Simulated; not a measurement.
# B2W: structure and electronic properties, part 2 of 3

Aim: for B2W, relax cell and atoms.

DFT r2SCAN, scalar-relativistic, plane waves, PAW. Earlier steps stand in the parts before.

**3. A loose first relaxation**

Contents of input.yaml:

```yaml
crystal:
  lattice:
    - [2.9831, 0.0, 0.0]
    - [-1.49155, 2.583440382, 0.0]
    - [0.0, 0.0, 13.879]
  atoms:
    - { symbol: B, position: [0.3333333333, 0.6666666667, 0.9757] }
    - { symbol: B, position: [0.6666666667, 0.3333333333, 0.4757] }
    - { symbol: B, position: [0.3333333333, 0.6666666667, 0.5243] }
    - { symbol: B, position: [0.6666666667, 0.3333333333, 0.0243] }
    - { symbol: B, position: [0.3333333333, 0.6666666667, 0.75] }
    - { symbol: B, position: [0.6666666667, 0.3333333333, 0.25] }
    - { symbol: B, position: [0.0, 0.0, 0.25] }
    - { symbol: B, position: [0.0, 0.0, 0.75] }
    - { symbol: W, position: [0.3333333333, 0.6666666667, 0.13759] }
    - { symbol: W, position: [0.6666666667, 0.3333333333, 0.63759] }
    - { symbol: W, position: [0.3333333333, 0.6666666667, 0.36241] }
    - { symbol: W, position: [0.6666666667, 0.3333333333, 0.86241] }
basis:
  ecutwfc: 500
kpoints:
  mp_grid: { grid: [9, 9, 2] }
hamiltonian:
  xc: r2scan
scf:
  occupations: { method: gaussian, width: 0.1 }
output:
  forces: true
  stress: true
  eigenvalues: true
relax:
  adjacent_minimum: "off"
  f_tol: 0.05
  max_steps: 80
  cell: { stress_tol: 0.5 }
```

Started as:

```bash
$ dft run input.yaml --threads 4 --pin off --max-ram 10240MiB --backend cpu --events-out ev --progress --plain --runs-dir out
```

The log of the run:

```text
Warning: RAYON_NUM_THREADS=4 ignored (pool sized by the plan → 4); use --threads N
Engine: dft, x86_64-unknown-linux-gnu
Pseudopotentials: kind: paw
Pseudopotential: B, paw, valence charge 3, recommended cutoff 500 eV (meta_gga), B.paw
Pseudopotential: W, paw, valence charge 14, recommended cutoff 500 eV (meta_gga), W.paw
Functional definition: r2SCAN
  parameter k0 = 0.174
  parameter k1 = 0.065
  parameter a1 = 4.9479
  exchange = r2scan_x(k0 = k0, k1 = k1, a1 = a1)
  correlation = r2scan_c
Crystal: 12 atoms, lattice volume = 106.961 Å³
Basis set: ecut = 500 eV, 2751 PW (Γ), exchange–correlation on 96×96×432 points (64 copies of the dense FFT grid, shifted against one another)
Bands: 52, of which v1, the nominal top of the filled ones, is band 40 counted from 1 (39 counted from 0)
Symmetry: 24 space group operations
Space group: P63/mmc (ITA 194), of the structure as read, at distance tolerance 4.7e-5 Å
k-points: 24 of 162
Non-local potential: B, projectors of the file, l = 0: 2, l = 1: 2, l = 2: 1
Non-local potential: W, projectors of the file, l = 0: 3, l = 1: 2, l = 2: 2, l = 3: 1
PAW form: soft (Blöchl's): semilocal exchange-correlation on the pseudo side does not see the compensation charge
PAW frozen core: B, regenerated for the run's functional (the file was generated under x = pbe(κ = 0.804, μ = 0.2195149727645171), c = pbe(β = 0.06672455060314922))
PAW frozen core: W, regenerated for the run's functional (the file was generated under x = pbe(κ = 0.804, μ = 0.2195149727645171), c = pbe(β = 0.06672455060314922))
PAW one-centre angular grid: B, 302 points (default); XC on 160 Gauss nodes
PAW one-centre angular grid: W, 590 points (default); XC on 160 Gauss nodes
Initial density: superposition of atomic densities (neutral atoms: chi_scale 0, normalization atom), corrected by the library's trained network
Initial wavefunctions: pseudopotential atomic-orbital guess
Functional: x = r2scan, c = r2scan; τ floored in thin density (d = 2e-4 eV/Å³)
SCF iter   1: F=—  HF=-42845.259567 eV  |F-HF|=—  |Δ(HF+E_count)|=         —  Δρ=1.35e-2  dr2=3.93e-1  dr2_τ=1.32e0  ethr=1.77e-3  ⟨swp⟩=6.5  Hψ=5253  notcnv=0  defer=3
preconditioner: auto → Kerker (q_TF=auto, 2.599 Å⁻¹)  [metal: Δε(μ)=0.069 eV  Ē_g=9.389 eV  σ=0.100 eV  W_gap=0.37  n_scr=40 (ndim 8)  ℏωp=24.9 eV  f_vac=0.000  D(μ)=2.21/eV (n_scr^D=8)]
SCF iter   2: F=—  HF=-42845.500975 eV  |F-HF|=—  |Δ(HF+E_count)|=   2.41e-1  Δρ=6.96e-3  dr2=1.16e-1  dr2_τ=3.04e-3  ethr=4.92e-4  ⟨swp⟩=2.0  Hψ=2204  notcnv=0  defer=99
SCF iter   3: F=—  HF=-42845.490149 eV  |F-HF|=—  |Δ(HF+E_count)|=   1.08e-2  Δρ=1.61e-3  dr2=9.54e-3  dr2_τ=5.12e-4  ethr=1.44e-4  ⟨swp⟩=2.0  Hψ=1608  notcnv=0  defer=99
SCF iter   4: F=—  HF=-42845.489393 eV  |F-HF|=—  |Δ(HF+E_count)|=   7.56e-4  Δρ=4.00e-4  dr2=3.85e-4  dr2_τ=1.10e-5  ethr=1.19e-5  ⟨swp⟩=2.0  Hψ=1563  notcnv=0  defer=99
SCF iter   5: F=—  HF=-42845.489427 eV  |F-HF|=—  |Δ(HF+E_count)|=   3.34e-5  Δρ=1.11e-4  dr2=1.27e-5  dr2_τ=5.22e-7  ethr=4.81e-7  ⟨swp⟩=2.0  Hψ=1879  notcnv=0  defer=99
SCF iter   6: F=—  HF=-42845.489433 eV  |F-HF|=—  |Δ(HF+E_count)|=   6.42e-6  Δρ=2.22e-5  dr2=6.54e-7  dr2_τ=2.35e-8  ethr=1.59e-8  ⟨swp⟩=2.0  Hψ=1864  notcnv=0  defer=99
SCF iter   7: F=-42845.489433 eV  HF=-42845.489433 eV  |F-HF|=9.53e-10  |Δ(HF+E_count)|=   2.62e-7  Δρ=5.35e-6  dr2=3.80e-8  dr2_τ=1.13e-9  ethr=1.25e-10  ⟨swp⟩=11.8  Hψ=6146  notcnv=0
SCF 1 converged in 7 iterations: F = -42845.489433 eV  dr2 = 3.80e-8
relax step   1: F+E_penalty+E_count = -42845.48943343 eV  Δ(F+E_penalty+E_count) = +0.000e0 eV  max|allowed force component| = 9.739e-1 eV/Å  Δτ_max = 0.0000 Å  P = +8.498 GPa  Ω = 106.961 Å³  (7 SCF iters, dr2 threshold 1.00e-7 eV, accepted)
Crystal: 12 atoms, lattice volume = 109.882 Å³
Basis set: ecut = 500 eV, 2835 PW (Γ), exchange–correlation on 96×96×432 points (64 copies of the dense FFT grid, shifted against one another)
Initial density: handed on by an earlier stage of this run
Initial wavefunctions: those handed on with the density
iter 1 solved again at ethr=1.20e-4 eV; its pass at ethr=3.10e-3 eV (dr2=9.63e-2 eV) is discarded
SCF iter   1: F=—  HF=-42845.435552 eV  |F-HF|=—  |Δ(HF+E_count)|=         —  Δρ=4.47e-3  dr2=9.72e-2  dr2_τ=5.11e-1  ethr=1.20e-4  ⟨swp⟩=1.1  Hψ=5651  notcnv=0
preconditioner: auto → Kerker (q_TF=auto, 2.588 Å⁻¹)  [metal: Δε(μ)=0.112 eV  Ē_g=9.199 eV  σ=0.100 eV  W_gap=0.48  n_scr=40 (ndim 8)  ℏωp=24.5 eV  f_vac=0.000  D(μ)=1.75/eV (n_scr^D=6)]
SCF iter   2: F=—  HF=-42845.631470 eV  |F-HF|=—  |Δ(HF+E_count)|=   1.96e-1  Δρ=3.15e-3  dr2=3.92e-2  dr2_τ=1.65e-4  ethr=1.20e-4  ⟨swp⟩=2.0  Hψ=2341  notcnv=0
SCF iter   3: F=—  HF=-42845.626101 eV  |F-HF|=—  |Δ(HF+E_count)|=   5.37e-3  Δρ=1.20e-3  dr2=2.87e-3  dr2_τ=4.86e-4  ethr=4.90e-5  ⟨swp⟩=2.0  Hψ=1823  notcnv=0
SCF iter   4: F=—  HF=-42845.625636 eV  |F-HF|=—  |Δ(HF+E_count)|=   4.66e-4  Δρ=5.46e-4  dr2=6.66e-4  dr2_τ=2.37e-5  ethr=3.58e-6  ⟨swp⟩=2.4  Hψ=1679  notcnv=0
SCF iter   5: F=—  HF=-42845.625552 eV  |F-HF|=—  |Δ(HF+E_count)|=   8.36e-5  Δρ=1.88e-4  dr2=6.80e-5  dr2_τ=2.09e-6  ethr=8.32e-7  ⟨swp⟩=2.3  Hψ=1606  notcnv=0
SCF iter   6: F=—  HF=-42845.625549 eV  |F-HF|=—  |Δ(HF+E_count)|=   3.24e-6  Δρ=3.52e-5  dr2=1.64e-6  dr2_τ=3.36e-8  ethr=8.50e-8  ⟨swp⟩=2.4  Hψ=1864  notcnv=0
SCF iter   7: F=-42845.625549 eV  HF=-42845.625549 eV  |F-HF|=3.27e-10  |Δ(HF+E_count)|=   4.28e-7  Δρ=9.56e-6  dr2=7.93e-8  dr2_τ=3.64e-9  ethr=1.50e-9  ⟨swp⟩=7.4  Hψ=5471  notcnv=0
SCF 2 converged in 7 iterations: F = -42845.625549 eV  dr2 = 7.93e-8
relax step   2: F+E_penalty+E_count = -42845.62554921 eV  Δ(F+E_penalty+E_count) = -1.361e-1 eV  max|allowed force component| = 1.802e-2 eV/Å  Δτ_max = 0.0283 Å  P = -0.823 GPa  Ω = 109.882 Å³  energy of the carried Pulay correction = -1.111e-3 eV  (7 SCF iters, dr2 threshold 1.20e-6 eV, accepted)
Crystal: 12 atoms, lattice volume = 109.671 Å³
iter 1 solved again at ethr=1.44e-6 eV; its pass at ethr=3.10e-3 eV (dr2=1.16e-3 eV) is discarded
SCF iter   1: F=—  HF=-42845.627396 eV  |F-HF|=—  |Δ(HF+E_count)|=         —  Δρ=9.67e-4  dr2=1.11e-3  dr2_τ=3.80e-3  ethr=1.44e-6  ⟨swp⟩=3.0  Hψ=5699  notcnv=0
preconditioner: auto → Resta (q_TF=auto, 2.589 Å⁻¹)  ε∞=8.1  [insulator: Δε(μ)=0.150 eV  Ē_g=9.224 eV  σ=0.100 eV  W_gap=0.59  n_scr=40 (ndim 8)  ℏωp=24.6 eV  f_vac=0.000  D(μ)=1.68/eV (n_scr^D=6)  ε∞_Penn≈8.1]
SCF iter   2: F=—  HF=-42845.628892 eV  |F-HF|=—  |Δ(HF+E_count)|=   1.50e-3  Δρ=4.16e-4  dr2=1.59e-4  dr2_τ=1.55e-5  ethr=1.39e-6  ⟨swp⟩=2.0  Hψ=2085  notcnv=0
SCF iter   3: F=—  HF=-42845.628877 eV  |F-HF|=—  |Δ(HF+E_count)|=   1.52e-5  Δρ=1.29e-4  dr2=1.80e-5  dr2_τ=9.09e-7  ethr=1.99e-7  ⟨swp⟩=2.4  Hψ=1703  notcnv=0
SCF iter   4: F=-42845.628875 eV  HF=-42845.628875 eV  |F-HF|=6.97e-8  |Δ(HF+E_count)|=   1.62e-6  Δρ=2.55e-5  dr2=6.80e-7  dr2_τ=2.22e-7  ethr=1.50e-9  ⟨swp⟩=5.0  Hψ=6019  notcnv=0
SCF 3 converged in 4 iterations: F = -42845.628875 eV  dr2 = 6.80e-7
relax step   3: F+E_penalty+E_count = -42845.62887525 eV  Δ(F+E_penalty+E_count) = -3.326e-3 eV  max|allowed force component| = 3.416e-2 eV/Å  Δτ_max = 0.0020 Å  P = -0.361 GPa  Ω = 109.671 Å³  energy of the carried Pulay correction = -1.032e-3 eV  (4 SCF iters, dr2 threshold 1.20e-6 eV, accepted)
Crystal: 12 atoms, lattice volume = 109.567 Å³
iter 1 solved again at ethr=1.42e-7 eV; its pass at ethr=3.10e-3 eV (dr2=1.13e-4 eV) is discarded
SCF iter   1: F=—  HF=-42845.628982 eV  |F-HF|=—  |Δ(HF+E_count)|=         —  Δρ=2.13e-4  dr2=1.04e-4  dr2_τ=3.74e-4  ethr=1.42e-7  ⟨swp⟩=2.0  Hψ=5195  notcnv=0
preconditioner: auto → Resta (q_TF=auto, 2.589 Å⁻¹)  ε∞=8.1  [insulator: Δε(μ)=0.146 eV  Ē_g=9.229 eV  σ=0.100 eV  W_gap=0.57  n_scr=40 (ndim 8)  ℏωp=24.6 eV  f_vac=0.000  D(μ)=1.69/eV (n_scr^D=6)  ε∞_Penn≈8.1]
SCF iter   2: F=—  HF=-42845.629145 eV  |F-HF|=—  |Δ(HF+E_count)|=   1.63e-4  Δρ=1.14e-4  dr2=1.88e-5  dr2_τ=8.33e-7  ethr=1.30e-7  ⟨swp⟩=2.0  Hψ=2064  notcnv=0
SCF iter   3: F=—  HF=-42845.629143 eV  |F-HF|=—  |Δ(HF+E_count)|=   2.18e-6  Δρ=2.68e-5  dr2=8.11e-7  dr2_τ=9.32e-8  ethr=2.35e-8  ⟨swp⟩=2.0  Hψ=1750  notcnv=0
SCF iter   4: F=-42845.629143 eV  HF=-42845.629143 eV  |F-HF|=3.91e-8  |Δ(HF+E_count)|=   8.60e-8  Δρ=1.09e-5  dr2=1.59e-7  dr2_τ=2.56e-8  ethr=8.55e-10  ⟨swp⟩=5.4  Hψ=4702  notcnv=0
SCF 4 converged in 4 iterations: F = -42845.629143 eV  dr2 = 1.59e-7
relax step   4: F+E_penalty+E_count = -42845.62914312 eV  Δ(F+E_penalty+E_count) = -2.679e-4 eV  max|allowed force component| = 2.008e-2 eV/Å  Δτ_max = 0.0008 Å  P = -0.030 GPa  Ω = 109.567 Å³  energy of the carried Pulay correction = -9.927e-4 eV  (4 SCF iters, dr2 threshold 6.84e-7 eV, accepted)
Initial wavefunctions: pseudopotential atomic-orbital guess (no wavefunctions were taken with the density)
iter 1 solved again at ethr=5.69e-8 eV; its pass at ethr=3.10e-3 eV (dr2=4.55e-5 eV) is discarded
SCF iter   1: F=—  HF=-42845.630195 eV  |F-HF|=—  |Δ(HF+E_count)|=         —  Δρ=8.20e-5  dr2=6.83e-7  dr2_τ=5.70e-6  ethr=5.69e-8  ⟨swp⟩=4.0  Hψ=9129  notcnv=0
preconditioner: auto → Resta (q_TF=auto, 2.589 Å⁻¹)  ε∞=8.1  [insulator: Δε(μ)=0.147 eV  Ē_g=9.228 eV  σ=0.100 eV  W_gap=0.57  n_scr=40 (ndim 8)  ℏωp=24.6 eV  f_vac=0.000  D(μ)=1.69/eV (n_scr^D=6)  ε∞_Penn≈8.1]
SCF iter   2: F=—  HF=-42845.630205 eV  |F-HF|=—  |Δ(HF+E_count)|=   9.83e-6  Δρ=4.28e-5  dr2=1.89e-7  dr2_τ=4.35e-7  ethr=8.53e-10  ⟨swp⟩=2.0  Hψ=1824  notcnv=0
SCF iter   3: F=-42845.630209 eV  HF=-42845.630209 eV  |F-HF|=4.84e-9  |Δ(HF+E_count)|=   3.91e-6  Δρ=2.96e-6  dr2=5.30e-9  dr2_τ=1.30e-9  ethr=1.50e-11  ⟨swp⟩=6.2  Hψ=6034  notcnv=0
SCF 5 converged in 3 iterations: F = -42845.630209 eV  dr2 = 5.30e-9
relax step   5: F+E_penalty+E_count = -42845.63020882 eV  Δ(F+E_penalty+E_count) = -1.066e-3 eV  max|allowed force component| = 2.001e-2 eV/Å  Δτ_max = 0.0000 Å  P = -0.020 GPa  Ω = 109.567 Å³  stress off target by 2.88e-2 GPa  SCF on the basis re-selected at this cell (its energy is not comparable with the rows above)  (3 SCF iters)
basis re-selected at this cell: Δ(F+E_penalty+E_count) = -1.066e-3 eV, ΔP = +0.010 GPa vs the last step (what re-selecting the basis moved, of the pressure what is left beyond the Pulay correction that the steps carried, after the strain that the cell walked since its last selection, with what the two solves' SCF thresholds leave and, on support functions, any second-order correction that the steps lacked; it is no measure of the basis error at this ecutwfc). This SCF's stress stands 2.88e-2 GPa from its target on what of the cell is left free (relax.cell.stress_tol is 5.00e-1 GPa) and its largest allowed force component is 2.00e-2 eV/Å (relax.f_tol is 5.00e-2 eV/Å): within both
SCF converged after 3 iterations
Free energy (F): -42845.630209 eV
Harris-Foulkes:  -42845.630209 eV  (|F-HF|=4.84e-9)
Internal energy: -42845.621784 eV  (E = F + TS)
E sigma→0 (E₀):  -42845.625996 eV
Entropy (-TS):   -0.008425 eV (-0.702 meV/atom)
Fermi energy:    19.162165 eV
--- Per-component energies (eV) ---
  E_band       = -355.498025
  E_kinetic    = 2216.972557
  E_local      = -3149.702296  (includes V_loc(G=0)·N_el)
  E_nonlocal   = 90.792176
  E_hartree    = 1178.635035
  E_xc         = -1256.288724
  E_vxc        = -1383.040083  (∫ρ·V_xc dr)
  E_paw        = -35014.628873  (= ΣΔE_a)
  E_vpaw       = -557.756743  (= ΣTr[D̂ρ^β])
  E_aug_tail   = -0.000209  (compensation charges beyond the density's cutoff)
  E_vtau       = 69.965356  (kinetic-family band-sum trace: ∫τ·v_τ [+ j·A + Jᵃ·Aᵃ] dr)
  E_ewald      = -6908.902119
  E_core_change = -2.499332  (= ΣΔE_core)
  E_smearing   = -0.008425  (= −TS)
  E_closure    = 0.000000  (closes the sum)
  Σ components = -42845.630209   (vs F -42845.630209, Δ=0.00e0)
--- Forces (eV/Å), atoms counted from 1 ---
  atom   1  B     -0.00000000    -0.00000000     0.02000902
  atom   2  B     -0.00000000     0.00000000     0.02000902
  atom   3  B     -0.00000000    -0.00000000    -0.02000902
  atom   4  B     -0.00000000     0.00000000    -0.02000902
  atom   5  B     -0.00000000     0.00000000     0.00000000
  atom   6  B      0.00000000    -0.00000000    -0.00000000
  atom   7  B      0.00000000     0.00000000    -0.00000000
  atom   8  B     -0.00000000    -0.00000000     0.00000000
  atom   9  W      0.00000000     0.00000000     0.00082023
  atom  10  W     -0.00000000    -0.00000000     0.00082023
  atom  11  W      0.00000000     0.00000000    -0.00082023
  atom  12  W     -0.00000000    -0.00000000    -0.00082023
  max |Σ_I F_I| component: 1.30e-16 eV/Å
--- Stress (GPa, compression-positive) ---
       -0.015781       0.000000      -0.000000
        0.000000      -0.015781       0.000000
       -0.000000       0.000000      -0.028764
  P = ⅓ Tr σ = -0.0201 GPa (-0.201 kbar)
--- Band table (eV; the first three rows and the last of 24) ---
  k-point 0: bands = ["-57.3879", "-57.3877", "-57.3830", "-57.3828", "-21.3190", "-21.3002", "-21.1696", "-21.1501", "-20.7652", "-20.7652", "-20.7640", "-20.7640", "-20.7525", "-20.7525", "-20.7513", "-20.7513", "2.8330", "3.1342", "5.2214", "6.2100", "8.3974", "9.9448", "11.6930", "12.9306", "14.4330", "14.4330", "14.4834", "14.4834", "14.8439", "15.3034", "16.5073", "16.5073", "16.6244", "16.6244", "17.1206", "17.1206", "17.2758", "17.5718", "17.5718", "17.6551", "18.4306", "18.4306", "19.6211", "19.6211", "19.9156", "19.9156", "20.1070", "20.1070", "21.8205", "21.8205", "23.0214", "23.0214"]
  k-point 1: bands = ["-57.3878", "-57.3878", "-57.3829", "-57.3829", "-21.3103", "-21.3103", "-21.1592", "-21.1592", "-20.7646", "-20.7646", "-20.7646", "-20.7646", "-20.7519", "-20.7519", "-20.7519", "-20.7519", "2.9675", "2.9675", "5.6692", "5.6692", "9.1354", "9.1354", "12.3861", "12.3861", "14.4584", "14.4584", "14.4584", "14.4584", "15.0906", "15.0906", "16.5301", "16.5301", "16.5301", "16.5301", "17.3857", "17.3857", "17.3857", "17.3857", "17.4665", "17.4665", "18.8014", "18.8014", "18.8014", "18.8014", "20.2591", "20.2591", "20.2591", "20.2591", "22.3251", "22.3251", "22.3251", "22.3251"]
  k-point 2: bands = ["-57.3831", "-57.3829", "-57.3782", "-57.3780", "-21.3049", "-21.2872", "-21.1571", "-21.1387", "-20.8398", "-20.8387", "-20.8260", "-20.8248", "-20.7826", "-20.7812", "-20.7694", "-20.7680", "3.0932", "3.3687", "5.4772", "6.3373", "8.8074", "10.2335", "11.8352", "13.1949", "13.5873", "13.5936", "14.1658", "14.2300", "14.4522", "15.1601", "15.8468", "16.0429", "16.2991", "16.3220", "16.4924", "16.8731", "17.1942", "17.2104", "17.5168", "17.6142", "18.4041", "18.9264", "19.6686", "19.7884", "20.0246", "20.4901", "20.6382", "21.0985", "21.6198", "21.8272", "22.9550", "22.9956"]
  k-point 23: bands = ["-57.3414", "-57.3414", "-57.3367", "-57.3367", "-21.2018", "-21.2018", "-21.1907", "-21.1907", "-21.1822", "-21.1822", "-21.1749", "-21.1749", "-21.1698", "-21.1698", "-21.0443", "-21.0443", "7.6726", "7.6726", "7.6813", "7.6813", "9.0838", "9.0838", "10.2585", "10.2585", "10.8997", "10.8997", "11.9989", "11.9989", "13.6545", "13.6545", "13.8095", "13.8095", "14.5276", "14.5276", "15.1999", "15.1999", "16.4737", "16.4737", "19.1429", "19.1429", "20.5889", "20.5889", "20.7125", "20.7125", "21.9951", "21.9951", "22.5569", "22.5569", "24.2166", "24.2166", "24.9430", "24.9430"]
--- Relaxed structure (4 steps of the walk, 4 accepted, 1 SCFs on fresh bases) ---
  F+E_penalty+E_count = -42845.63020882 eV   max|allowed force component| = 2.001e-2 eV/Å   (the final SCF, on the basis selected at the relaxed cell)
  cell:  # Å, volume = 109.5675 Å³
    - [3.0077483263957427, 0.0, 0.0]
    - [-1.5038741631978714, 2.6047864588488427, 0.0]
    - [0.0, 0.0, 13.985177778629978]
  atoms:
    - { symbol: B, position: [0.33333333333333337, 0.6666666666666667, 0.9768614298601584] }
    - { symbol: B, position: [0.6666666666666666, 0.33333333333333337, 0.47686142986015856] }
    - { symbol: B, position: [0.33333333333333337, 0.6666666666666667, 0.5231385701398414] }
    - { symbol: B, position: [0.6666666666666666, 0.33333333333333337, 0.02313857013984145] }
    - { symbol: B, position: [0.33333333333333337, 0.6666666666666667, 0.75] }
    - { symbol: B, position: [0.6666666666666666, 0.33333333333333337, 0.25] }
    - { symbol: B, position: [-1.273668618759009e-32, 9.479440787954121e-34, 0.25] }
    - { symbol: B, position: [1.3105117138188173e-32, -7.822148378632314e-34, 0.75] }
    - { symbol: W, position: [0.33333333333333337, 0.6666666666666667, 0.13535306608429673] }
    - { symbol: W, position: [0.6666666666666666, 0.33333333333333337, 0.6353530660842968] }
    - { symbol: W, position: [0.33333333333333337, 0.6666666666666667, 0.36464693391570324] }
    - { symbol: W, position: [0.6666666666666666, 0.33333333333333337, 0.8646469339157032] }
```

Run time: 44 s. Hardware: 4 threads of Intel Xeon at 2.50GHz (Skylake/Cascade Lake), shared host; peak memory 0.81 GiB.

Relaxation path:

```csv
step,energy from step 1 (eV/cell),largest force component (eV/Å),pressure (GPa),volume (Å³)
1,0.0000,0.9739,8.50,106.96
2,-0.1361,0.0180,-0.82,109.88
3,-0.1394,0.0342,-0.36,109.67
4,-0.1397,0.0201,-0.03,109.57
5,-0.1408,0.0200,-0.02,109.57
```

Step 1 is the start. Step 5 repeats the geometry before it on a plane-wave basis chosen anew for that cell, so its energy need not be comparable with the rows above.

|  | before | after | change |
| --- | --- | --- | --- |
| a (Å) | 2.983 | 3.008 | +0.8 % |
| b (Å) | 2.983 | 3.008 | +0.8 % |
| c (Å) | 13.879 | 13.985 | +0.8 % |
| volume (Å³/atom) | 8.91 | 9.13 | +2.4 % |
| shortest distance (Å) | 1.722 | 1.737 | +0.8 % |
| space group (0.01 Å) | P6_3/mmc | P6_3/mmc | same |

Forces and stress were held to the start's 24 operations: a distortion of lower symmetry was not tested.

(Continued in part 3 of 3.)
